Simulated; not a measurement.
# GaLiH₂ (triplet): PBE, r2SCAN, PBE0, B3LYP over vertical spin and charge gaps and displaced geometries, 6-31G, part 2 of 3

Gaussian basis; 6-31G, all electrons in the functionals. The steps go on from the part before.

### Step 15. r2SCAN, displaced geometry v2

Contents of in.yaml:

```yaml
crystal:
  periodic: [false, false, false]
  atoms:
    - {symbol: Ga, position_ang: [0.014809, 0.000586, 0.231201]}
    - {symbol: Li, position_ang: [-0.207030, 0.008958, -2.097246]}
    - {symbol: H, position_ang: [0.159077, -1.295787, -0.784462]}
    - {symbol: H, position_ang: [0.242185, 1.193588, -0.766249]}
basis:
  gaussian: {orbitals: 6-31G}
magnetization: {spin_polarized: true, initial_magnetization: 2}
hamiltonian: {xc: {name: r2SCAN}}
output: {forces: true}
```

Command:

```console
$ dft run in.yaml --threads 1 --pin off --events-out ev --progress --plain --max-ram 2393MiB
```

Standard output:

```text
Functional definition: r2SCAN
  name "r2SCAN"
  cite "Furness, Kaplan, Ning, Perdew & Sun, J. Phys. Chem. Lett. 11, 8208 (2020) doi:10.1021/acs.jpclett.0c02405"
  cite "Furness, Kaplan, Ning, Perdew & Sun, J. Phys. Chem. Lett. 11, 9248 (2020) doi:10.1021/acs.jpclett.0c03077"
  parent r2scan
  parameter k0 = 0.174
  parameter k1 = 0.065
  parameter a1 = 4.9479
  exchange = r2scan_x(k0 = k0, k1 = k1, a1 = a1)
  correlation = r2scan_c
440 factors; integrals over basis functions are off by at most 6.1e-4 eV
mean field evaluation 1: about -52602.2627 eV, gradient 1.0e1 eV
mean field evaluation 2: about -52602.7299 eV, gradient 7.5e0 eV
mean field evaluation 4: about -52602.8701 eV, gradient 2.1e-1 eV
mean field evaluation 8: about -52602.8644 eV, gradient 4.0e-2 eV
mean field evaluation 16: about -52602.8645 eV, gradient 3.4e-5 eV
mean field -52602.86446327 eV, -1933.1196135229 hartree, gradient 3.4e-5 eV, S^2 2.003218; 0 other end points of the search recorded, 0 dependent functions left out
the calculation of the forces begins
reference -52602.86449127 eV, -1933.1196145518 hartree; 19, 17 occupied and 23, 25 virtual orbitals, 440 factors
Total energy: -52602.86449127 eV, -1933.1196145518 hartree
Atom 0 at     0.014809     0.000586     0.231201 Å, force    -0.073888    -0.625851     0.684399 eV/Å
Atom 1 at    -0.207030     0.008958    -2.097246 Å, force    -0.103050    -0.073019    -0.510555 eV/Å
Atom 2 at     0.159077    -1.295787    -0.784462 Å, force     0.013405    -0.021072     0.126543 eV/Å
Atom 3 at     0.242185     1.193588    -0.766249 Å, force     0.163534     0.719942    -0.300387 eV/Å
Dipole moment:    -0.004305     0.044078    -0.942320 e Å
```

Run time: 2.2 s. Hardware: 1 thread of AMD EPYC 9B14, shared host.

From the report: ⟨S²⟩ of the determinant 2.003 (pure triplet: 2.00).

From charge 0, triplet: +0.6 kcal/mol.

### Step 16. PBE0, charge 0, triplet

Contents of in.yaml:

```yaml
crystal:
  periodic: [false, false, false]
  atoms:
    - {symbol: Ga, position_ang: [-0.000932, 0.000000, 0.232544]}
    - {symbol: Li, position_ang: [-0.057897, -0.000001, -2.107496]}
    - {symbol: H, position_ang: [0.231589, -1.272323, -0.786532]}
    - {symbol: H, position_ang: [0.231589, 1.272322, -0.786533]}
basis:
  gaussian: {orbitals: 6-31G}
magnetization: {spin_polarized: true, initial_magnetization: 2}
hamiltonian: {xc: {name: PBE0}}
output: {orbitals: {seedname: orbitals}}
```

Same command.

Standard output, shortened:

```text
Functional definition: PBE0
  name "PBE0"
  cite "Adamo & Barone, J. Chem. Phys. 110, 6158 (1999) doi:10.1063/1.478522"
  cite "Perdew, Burke & Ernzerhof, Phys. Rev. Lett. 77, 3865 (1996) doi:10.1103/PhysRevLett.77.3865"
  parent pbe
[...]
440 factors; integrals over basis functions are off by at most 5.0e-4 eV
[...]
mean field -52596.08694212 eV, -1932.8705442148 hartree, gradient 2.2e-5 eV, S^2 2.001707; 2 other end points of the search recorded, 0 dependent functions left out
reference -52596.08697989 eV, -1932.8705456026 hartree; 19, 17 occupied and 23, 25 virtual orbitals, 440 factors
Total energy: -52596.08697989 eV, -1932.8705456026 hartree
```

Run time: 1.3 s. Hardware: 1 thread of AMD EPYC 9B14, shared host.

From the report: ⟨S²⟩ of the determinant 2.002 (pure triplet: 2.00).

### Step 17. PBE0, charge 0, singlet

in.yaml, as its differences from that of step 16:

```diff
@@ -9,4 +9,4 @@
   gaussian: {orbitals: 6-31G}
-magnetization: {spin_polarized: true, initial_magnetization: 2}
+magnetization: {spin_polarized: true, initial_magnetization: 0}
 hamiltonian: {xc: {name: PBE0}}
-output: {orbitals: {seedname: orbitals}}
+output: {forces: true, orbitals: {seedname: orbitals}}
```

Launched as before.

Standard output, shortened:

```text
Functional definition: PBE0
  name "PBE0"
  cite "Adamo & Barone, J. Chem. Phys. 110, 6158 (1999) doi:10.1063/1.478522"
  cite "Perdew, Burke & Ernzerhof, Phys. Rev. Lett. 77, 3865 (1996) doi:10.1103/PhysRevLett.77.3865"
  parent pbe
[...]
440 factors; integrals over basis functions are off by at most 5.0e-4 eV
[...]
Total energy: -52596.68936655 eV, -1932.8926829043 hartree
Atom 0 at    -0.000932     0.000000     0.232544 Å, force    -0.304438     0.000002     3.703462 eV/Å
Atom 1 at    -0.057897    -0.000001    -2.107496 Å, force     0.165804    -0.000000    -1.146400 eV/Å
Atom 2 at     0.231589    -1.272323    -0.786532 Å, force     0.069317    -0.312607    -1.278531 eV/Å
Atom 3 at     0.231589     1.272322    -0.786533 Å, force     0.069317     0.312606    -1.278531 eV/Å
Dipole moment:    -0.128737    -0.000000    -1.195868 e Å
```

Run time: 2.3 s. Hardware: 1 thread of AMD EPYC 9B14, shared host.

From the report: ⟨S²⟩ of the determinant 0.000 (pure singlet: 0.00).

From charge 0, triplet: -13.9 kcal/mol.

### Step 18. PBE0, charge 0, quintet

in.yaml, as its differences from that of step 17:

```diff
@@ -9,4 +9,4 @@
   gaussian: {orbitals: 6-31G}
-magnetization: {spin_polarized: true, initial_magnetization: 0}
+magnetization: {spin_polarized: true, initial_magnetization: 4}
 hamiltonian: {xc: {name: PBE0}}
-output: {forces: true, orbitals: {seedname: orbitals}}
+output: {orbitals: {seedname: orbitals}}
```

Launched as before.

Standard output, shortened:

```text
Functional definition: PBE0
  name "PBE0"
  cite "Adamo & Barone, J. Chem. Phys. 110, 6158 (1999) doi:10.1063/1.478522"
  cite "Perdew, Burke & Ernzerhof, Phys. Rev. Lett. 77, 3865 (1996) doi:10.1103/PhysRevLett.77.3865"
  parent pbe
[...]
440 factors; integrals over basis functions are off by at most 5.0e-4 eV
[...]
mean field -52590.37092596 eV, -1932.6604844953 hartree, gradient 1.5e-5 eV, S^2 6.008643; 1 other end points of the search recorded, 0 dependent functions left out
reference -52590.37095513 eV, -1932.6604855672 hartree; 20, 16 occupied and 22, 26 virtual orbitals, 440 factors
Total energy: -52590.37095513 eV, -1932.6604855672 hartree
```

Wall time 1.4 s (1 thread of AMD EPYC 9B14, shared host).

From the report: ⟨S²⟩ of the determinant 6.009 (pure quintet: 6.00).

From charge 0, triplet: +131.8 kcal/mol.

### Step 19. PBE0, charge 1, doublet

in.yaml, as its differences from that of step 18:

```diff
@@ -9,4 +9,5 @@
   gaussian: {orbitals: 6-31G}
-magnetization: {spin_polarized: true, initial_magnetization: 4}
+total_charge: 1
+magnetization: {spin_polarized: true, initial_magnetization: 1}
 hamiltonian: {xc: {name: PBE0}}
-output: {orbitals: {seedname: orbitals}}
+output: {forces: true, orbitals: {seedname: orbitals}}
```

Same command.

Standard output:

```text
Functional definition: PBE0
  name "PBE0"
  cite "Adamo & Barone, J. Chem. Phys. 110, 6158 (1999) doi:10.1063/1.478522"
  cite "Perdew, Burke & Ernzerhof, Phys. Rev. Lett. 77, 3865 (1996) doi:10.1103/PhysRevLett.77.3865"
  parent pbe
  parameter a = 0.25
  parameter kappa = 0.804
  parameter beta = 0.06672455060314922
  exchange = (1 - a)*pbe_x(kappa = kappa, mu = beta*pi^2/3) + a*exact_x
  correlation = pbe_c(beta = beta)
440 factors; integrals over basis functions are off by at most 5.0e-4 eV
mean field evaluation 1: about -52589.4950 eV, gradient 9.2e0 eV
mean field evaluation 2: about -52590.1521 eV, gradient 3.8e0 eV
mean field evaluation 4: about -52590.2447 eV, gradient 2.4e-1 eV
mean field evaluation 8: about -52590.2601 eV, gradient 1.8e-2 eV
mean field evaluation 16: about -52590.2601 eV, gradient 6.0e-5 eV
mean field -52590.26011530 eV, -1932.6564122787 hartree, gradient 5.7e-5 eV, S^2 0.751061; 0 other end points of the search recorded, 0 dependent functions left out
the calculation of the forces begins
reference -52590.26017739 eV, -1932.6564145603 hartree; 18, 17 occupied and 24, 25 virtual orbitals, 440 factors
Total energy: -52590.26017739 eV, -1932.6564145603 hartree
Atom 0 at    -0.000932     0.000000     0.232544 Å, force     0.308983     0.000001     1.356224 eV/Å
Atom 1 at    -0.057897    -0.000001    -2.107496 Å, force     0.099591    -0.000001    -1.722683 eV/Å
Atom 2 at     0.231589    -1.272323    -0.786532 Å, force    -0.204287    -0.050701     0.183230 eV/Å
Atom 3 at     0.231589     1.272322    -0.786533 Å, force    -0.204287     0.050701     0.183230 eV/Å
Dipole moment:    -0.113258    -0.000001    -1.276903 e Å
```

Wall time 1.4 s (1 thread of AMD EPYC 9B14, shared host).

From the report: ⟨S²⟩ of the determinant 0.751 (pure doublet: 0.75).

From charge 0, triplet: +134.4 kcal/mol.

### Step 20. PBE0, charge 1, quartet

in.yaml, as its differences from that of step 19:

```diff
@@ -10,4 +10,4 @@
 total_charge: 1
-magnetization: {spin_polarized: true, initial_magnetization: 1}
+magnetization: {spin_polarized: true, initial_magnetization: 3}
 hamiltonian: {xc: {name: PBE0}}
-output: {forces: true, orbitals: {seedname: orbitals}}
+output: {orbitals: {seedname: orbitals}}
```

Launched as before.

Standard output, shortened:

```text
Functional definition: PBE0
  name "PBE0"
  cite "Adamo & Barone, J. Chem. Phys. 110, 6158 (1999) doi:10.1063/1.478522"
  cite "Perdew, Burke & Ernzerhof, Phys. Rev. Lett. 77, 3865 (1996) doi:10.1103/PhysRevLett.77.3865"
  parent pbe
[...]
440 factors; integrals over basis functions are off by at most 5.0e-4 eV
[...]
mean field -52585.68264388 eV, -1932.4881933068 hartree, gradient 8.4e-6 eV, S^2 3.759524; 0 other end points of the search recorded, 0 dependent functions left out
reference -52585.68269827 eV, -1932.4881953054 hartree; 19, 16 occupied and 23, 26 virtual orbitals, 440 factors
Total energy: -52585.68269827 eV, -1932.4881953054 hartree
```

Run time: 1.1 s. Hardware: 1 thread of AMD EPYC 9B14, shared host.

From the report: ⟨S²⟩ of the determinant 3.760 (pure quartet: 3.75).

From charge 0, triplet: +239.9 kcal/mol.

The fields below are evaluated on a grid from the run's orbitals.

Frontier orbitals at PBE0/6-31G (alpha spin), with the share of their density that lies nearest to each atom:

```
orbital  energy (eV)                                     lies on
   HOMO        -9.96  Ga1 62 %; Li2 14 %; H3, H4 about 12 % each
   LUMO        -6.00    Li2 76 %; H3, H4 about 9 % each; Ga1 7 %
```

ELF in a plane through or near 4 of the atoms.

Ten even steps from ' ' (0.00) to '@' (1.00):
```
                                                        
                        ........                        
                    ..--========--..                    
                ..--++**########**++--..                
                ..====--::::::::--====..                
                ..::......::::......::..                
                ........==****==........                
            ..::--....::**====##::....--::..            
        ..==##%%@@##--..--++++--..--##@@%%##==..        
        --%%@@@@@@@@@@==........==@@@@@@@@@@%%--        
        ==%%@@@@@@@@@@##--::::--##@@@@@@@@@@%%==        
        ::**@@@@@@@@##..        ..##@@@@@@@@**::        
          ::==****--    %%@@@@%%    --****==::          
              ....    ..@@@@@@@@::    ....              
                        ##@@@@%%                        
                                                        
                                                        
                                                        
                                                        
                                                        
```
The map spans 7.7 Å across and 7.7 Å up, centred on the molecule. Atoms in the plane (x, y in Å): Ga1 (0.0, 1.1), Li2 (0.0, -1.3), H3 (1.3, 0.1), H4 (-1.3, 0.1).

On the surface of density 0.002 e/bohr³ the electrostatic potential runs from 4.02 V near Ga1 to 14.76 V near Li2.

The spin density lies nearest to Ga1 48 %; H3, H4 about 23 % each; Li2 6 %.

### Step 21. PBE0, displaced geometry v1

Contents of in.yaml:

```yaml
crystal:
  periodic: [false, false, false]
  atoms:
    - {symbol: Ga, position_ang: [-0.000750, 0.001123, 0.234524]}
    - {symbol: Li, position_ang: [-0.058548, -0.015021, -2.116669]}
    - {symbol: H, position_ang: [0.278902, -1.228033, -0.838318]}
    - {symbol: H, position_ang: [0.176125, 1.253798, -0.808517]}
basis:
  gaussian: {orbitals: 6-31G}
magnetization: {spin_polarized: true, initial_magnetization: 2}
hamiltonian: {xc: {name: PBE0}}
output: {forces: true, orbitals: {seedname: orbitals}}
```

The command is unchanged.

Standard output:

```text
Functional definition: PBE0
  name "PBE0"
  cite "Adamo & Barone, J. Chem. Phys. 110, 6158 (1999) doi:10.1063/1.478522"
  cite "Perdew, Burke & Ernzerhof, Phys. Rev. Lett. 77, 3865 (1996) doi:10.1103/PhysRevLett.77.3865"
  parent pbe
  parameter a = 0.25
  parameter kappa = 0.804
  parameter beta = 0.06672455060314922
  exchange = (1 - a)*pbe_x(kappa = kappa, mu = beta*pi^2/3) + a*exact_x
  correlation = pbe_c(beta = beta)
441 factors; integrals over basis functions are off by at most 5.1e-4 eV
mean field evaluation 1: about -52595.5881 eV, gradient 8.5e0 eV
mean field evaluation 2: about -52595.9776 eV, gradient 5.4e0 eV
mean field evaluation 4: about -52596.0457 eV, gradient 2.0e-1 eV
mean field evaluation 8: about -52596.0716 eV, gradient 5.5e-3 eV
mean field evaluation 16: about -52596.0716 eV, gradient 4.0e-5 eV
mean field -52596.07156812 eV, -1932.8699792307 hartree, gradient 4.0e-5 eV, S^2 2.001676; 2 other end points of the search recorded, 0 dependent functions left out
the calculation of the forces begins
reference -52596.07160592 eV, -1932.8699806199 hartree; 19, 17 occupied and 23, 25 virtual orbitals, 441 factors
Total energy: -52596.07160592 eV, -1932.8699806199 hartree
Atom 0 at    -0.000750     0.001123     0.234524 Å, force    -0.002579    -0.088879     0.208344 eV/Å
Atom 1 at    -0.058548    -0.015021    -2.116669 Å, force    -0.084492     0.058334    -0.512506 eV/Å
Atom 2 at     0.278902    -1.228033    -0.838318 Å, force     0.053885    -0.246452     0.221997 eV/Å
Atom 3 at     0.176125     1.253798    -0.808517 Å, force     0.033185     0.276998     0.082165 eV/Å
Dipole moment:     0.034845     0.005474    -0.898527 e Å
```

Run time: 1.5 s. Hardware: 1 thread of AMD EPYC 9B14, shared host.

From the report: ⟨S²⟩ of the determinant 2.002 (pure triplet: 2.00).

From charge 0, triplet: +0.4 kcal/mol.

### Step 22. PBE0, displaced geometry v2

Contents of in.yaml:

```yaml
crystal:
  periodic: [false, false, false]
  atoms:
    - {symbol: Ga, position_ang: [0.014809, 0.000586, 0.231201]}
    - {symbol: Li, position_ang: [-0.207030, 0.008958, -2.097246]}
    - {symbol: H, position_ang: [0.159077, -1.295787, -0.784462]}
    - {symbol: H, position_ang: [0.242185, 1.193588, -0.766249]}
basis:
  gaussian: {orbitals: 6-31G}
magnetization: {spin_polarized: true, initial_magnetization: 2}
hamiltonian: {xc: {name: PBE0}}
output: {forces: true, orbitals: {seedname: orbitals}}
```

Launched as before.

Standard output:

```text
Functional definition: PBE0
  name "PBE0"
  cite "Adamo & Barone, J. Chem. Phys. 110, 6158 (1999) doi:10.1063/1.478522"
  cite "Perdew, Burke & Ernzerhof, Phys. Rev. Lett. 77, 3865 (1996) doi:10.1103/PhysRevLett.77.3865"
  parent pbe
  parameter a = 0.25
  parameter kappa = 0.804
  parameter beta = 0.06672455060314922
  exchange = (1 - a)*pbe_x(kappa = kappa, mu = beta*pi^2/3) + a*exact_x
  correlation = pbe_c(beta = beta)
440 factors; integrals over basis functions are off by at most 6.1e-4 eV
mean field evaluation 1: about -52595.5721 eV, gradient 8.5e0 eV
mean field evaluation 2: about -52595.9655 eV, gradient 5.3e0 eV
mean field evaluation 4: about -52596.0313 eV, gradient 2.1e-1 eV
mean field evaluation 8: about -52596.0563 eV, gradient 5.0e-3 eV
mean field evaluation 16: about -52596.0563 eV, gradient 4.6e-5 eV
mean field -52596.05626411 eV, -1932.8694168186 hartree, gradient 4.6e-5 eV, S^2 2.001781; 2 other end points of the search recorded, 0 dependent functions left out
the calculation of the forces begins
reference -52596.05630138 eV, -1932.8694181882 hartree; 19, 17 occupied and 23, 25 virtual orbitals, 440 factors
Total energy: -52596.05630138 eV, -1932.8694181882 hartree
Atom 0 at     0.014809     0.000586     0.231201 Å, force    -0.112046    -0.644068     0.768991 eV/Å
Atom 1 at    -0.207030     0.008958    -2.097246 Å, force    -0.104661    -0.073557    -0.462271 eV/Å
Atom 2 at     0.159077    -1.295787    -0.784462 Å, force     0.029457    -0.058208     0.069766 eV/Å
Atom 3 at     0.242185     1.193588    -0.766249 Å, force     0.187250     0.775833    -0.376486 eV/Å
Dipole moment:     0.002087     0.043457    -0.927318 e Å
```

It took 1.6 s on 1 thread of AMD EPYC 9B14, shared host.

From the report: ⟨S²⟩ of the determinant 2.002 (pure triplet: 2.00).

From charge 0, triplet: +0.7 kcal/mol.

### Step 23. B3LYP, charge 0, triplet

Contents of in.yaml:

```yaml
crystal:
  periodic: [false, false, false]
  atoms:
    - {symbol: Ga, position_ang: [-0.000932, 0.000000, 0.232544]}
    - {symbol: Li, position_ang: [-0.057897, -0.000001, -2.107496]}
    - {symbol: H, position_ang: [0.231589, -1.272323, -0.786532]}
    - {symbol: H, position_ang: [0.231589, 1.272322, -0.786533]}
basis:
  gaussian: {orbitals: 6-31G}
magnetization: {spin_polarized: true, initial_magnetization: 2}
hamiltonian: {xc: {name: B3LYP}}
```

Launched as before.

Standard output, shortened:

```text
Functional definition: B3LYP
  name "B3LYP"
  cite "Stephens, Devlin, Chabalowski & Frisch, J. Phys. Chem. 98, 11623 (1994) doi:10.1021/j100096a001"
  cite "Becke, Phys. Rev. A 38, 3098 (1988) doi:10.1103/PhysRevA.38.3098"
  cite "Lee, Yang & Parr, Phys. Rev. B 37, 785 (1988) doi:10.1103/PhysRevB.37.785"
  cite "Vosko, Wilk & Nusair, Can. J. Phys. 58, 1200 (1980) doi:10.1139/p80-159"
[...]
440 factors; integrals over basis functions are off by at most 5.0e-4 eV
[...]
mean field -52605.11633417 eV, -1933.2023682521 hartree, gradient 1.0e-5 eV, S^2 2.000832; 2 other end points of the search recorded, 0 dependent functions left out
reference -52605.11655102 eV, -1933.2023762212 hartree; 19, 17 occupied and 23, 25 virtual orbitals, 440 factors
Total energy: -52605.11655102 eV, -1933.2023762212 hartree
```

Run time: 1.3 s. Hardware: 1 thread of AMD EPYC 9B14, shared host.

From the report: ⟨S²⟩ of the determinant 2.001 (pure triplet: 2.00).

### Step 24. B3LYP, charge 0, singlet

in.yaml, as its differences from that of step 23:

```diff
@@ -9,3 +9,3 @@
   gaussian: {orbitals: 6-31G}
-magnetization: {spin_polarized: true, initial_magnetization: 2}
+magnetization: {spin_polarized: true, initial_magnetization: 0}
 hamiltonian: {xc: {name: B3LYP}}
```

Same command.

Standard output, shortened:

```text
Functional definition: B3LYP
  name "B3LYP"
  cite "Stephens, Devlin, Chabalowski & Frisch, J. Phys. Chem. 98, 11623 (1994) doi:10.1021/j100096a001"
  cite "Becke, Phys. Rev. A 38, 3098 (1988) doi:10.1103/PhysRevA.38.3098"
  cite "Lee, Yang & Parr, Phys. Rev. B 37, 785 (1988) doi:10.1103/PhysRevB.37.785"
  cite "Vosko, Wilk & Nusair, Can. J. Phys. 58, 1200 (1980) doi:10.1139/p80-159"
[...]
440 factors; integrals over basis functions are off by at most 5.0e-4 eV
[...]
mean field -52605.97926844 eV, -1933.2340805016 hartree, gradient 4.5e-6 eV, S^2 0.000000; 1 other end points of the search recorded, 0 dependent functions left out
reference -52605.97949165 eV, -1933.2340887045 hartree; 18, 18 occupied and 24, 24 virtual orbitals, 440 factors
Total energy: -52605.97949165 eV, -1933.2340887045 hartree
```

It took 1.4 s on 1 thread of AMD EPYC 9B14, shared host.

From the report: ⟨S²⟩ of the determinant 0.000 (pure singlet: 0.00).

From charge 0, triplet: -19.9 kcal/mol.

### Step 25. B3LYP, charge 0, quintet

in.yaml, as its differences from that of step 24:

```diff
@@ -9,3 +9,3 @@
   gaussian: {orbitals: 6-31G}
-magnetization: {spin_polarized: true, initial_magnetization: 0}
+magnetization: {spin_polarized: true, initial_magnetization: 4}
 hamiltonian: {xc: {name: B3LYP}}
```

The command is unchanged.

Standard output, shortened:

```text
Functional definition: B3LYP
  name "B3LYP"
  cite "Stephens, Devlin, Chabalowski & Frisch, J. Phys. Chem. 98, 11623 (1994) doi:10.1021/j100096a001"
  cite "Becke, Phys. Rev. A 38, 3098 (1988) doi:10.1103/PhysRevA.38.3098"
  cite "Lee, Yang & Parr, Phys. Rev. B 37, 785 (1988) doi:10.1103/PhysRevB.37.785"
  cite "Vosko, Wilk & Nusair, Can. J. Phys. 58, 1200 (1980) doi:10.1139/p80-159"
[...]
440 factors; integrals over basis functions are off by at most 5.0e-4 eV
[...]
mean field -52599.29033026 eV, -1932.9882665574 hartree, gradient 1.1e-5 eV, S^2 6.007346; 4 other end points of the search recorded, 0 dependent functions left out
reference -52599.29052029 eV, -1932.9882735409 hartree; 20, 16 occupied and 22, 26 virtual orbitals, 440 factors
Total energy: -52599.29052029 eV, -1932.9882735409 hartree
```

Run time: 3.8 s. Hardware: 1 thread of AMD EPYC 9B14, shared host.

From the report: ⟨S²⟩ of the determinant 6.007 (pure quintet: 6.00).

From charge 0, triplet: +134.4 kcal/mol.

### Step 26. B3LYP, charge 1, doublet

in.yaml, as its differences from that of step 25:

```diff
@@ -9,3 +9,4 @@
   gaussian: {orbitals: 6-31G}
-magnetization: {spin_polarized: true, initial_magnetization: 4}
+total_charge: 1
+magnetization: {spin_polarized: true, initial_magnetization: 1}
 hamiltonian: {xc: {name: B3LYP}}
```

Launched as before.

Standard output, shortened:

```text
Functional definition: B3LYP
  name "B3LYP"
  cite "Stephens, Devlin, Chabalowski & Frisch, J. Phys. Chem. 98, 11623 (1994) doi:10.1021/j100096a001"
  cite "Becke, Phys. Rev. A 38, 3098 (1988) doi:10.1103/PhysRevA.38.3098"
  cite "Lee, Yang & Parr, Phys. Rev. B 37, 785 (1988) doi:10.1103/PhysRevB.37.785"
  cite "Vosko, Wilk & Nusair, Can. J. Phys. 58, 1200 (1980) doi:10.1139/p80-159"
[...]
440 factors; integrals over basis functions are off by at most 5.0e-4 eV
[...]
mean field -52599.36383721 eV, -1932.9909678881 hartree, gradient 1.4e-5 eV, S^2 0.751005; 0 other end points of the search recorded, 0 dependent functions left out
reference -52599.36411915 eV, -1932.9909782492 hartree; 18, 17 occupied and 24, 25 virtual orbitals, 440 factors
Total energy: -52599.36411915 eV, -1932.9909782492 hartree
```

Run time: 1.3 s. Hardware: 1 thread of AMD EPYC 9B14, shared host.

From the report: ⟨S²⟩ of the determinant 0.751 (pure doublet: 0.75).

From charge 0, triplet: +132.7 kcal/mol.

(Continued in part 3 of 3.)
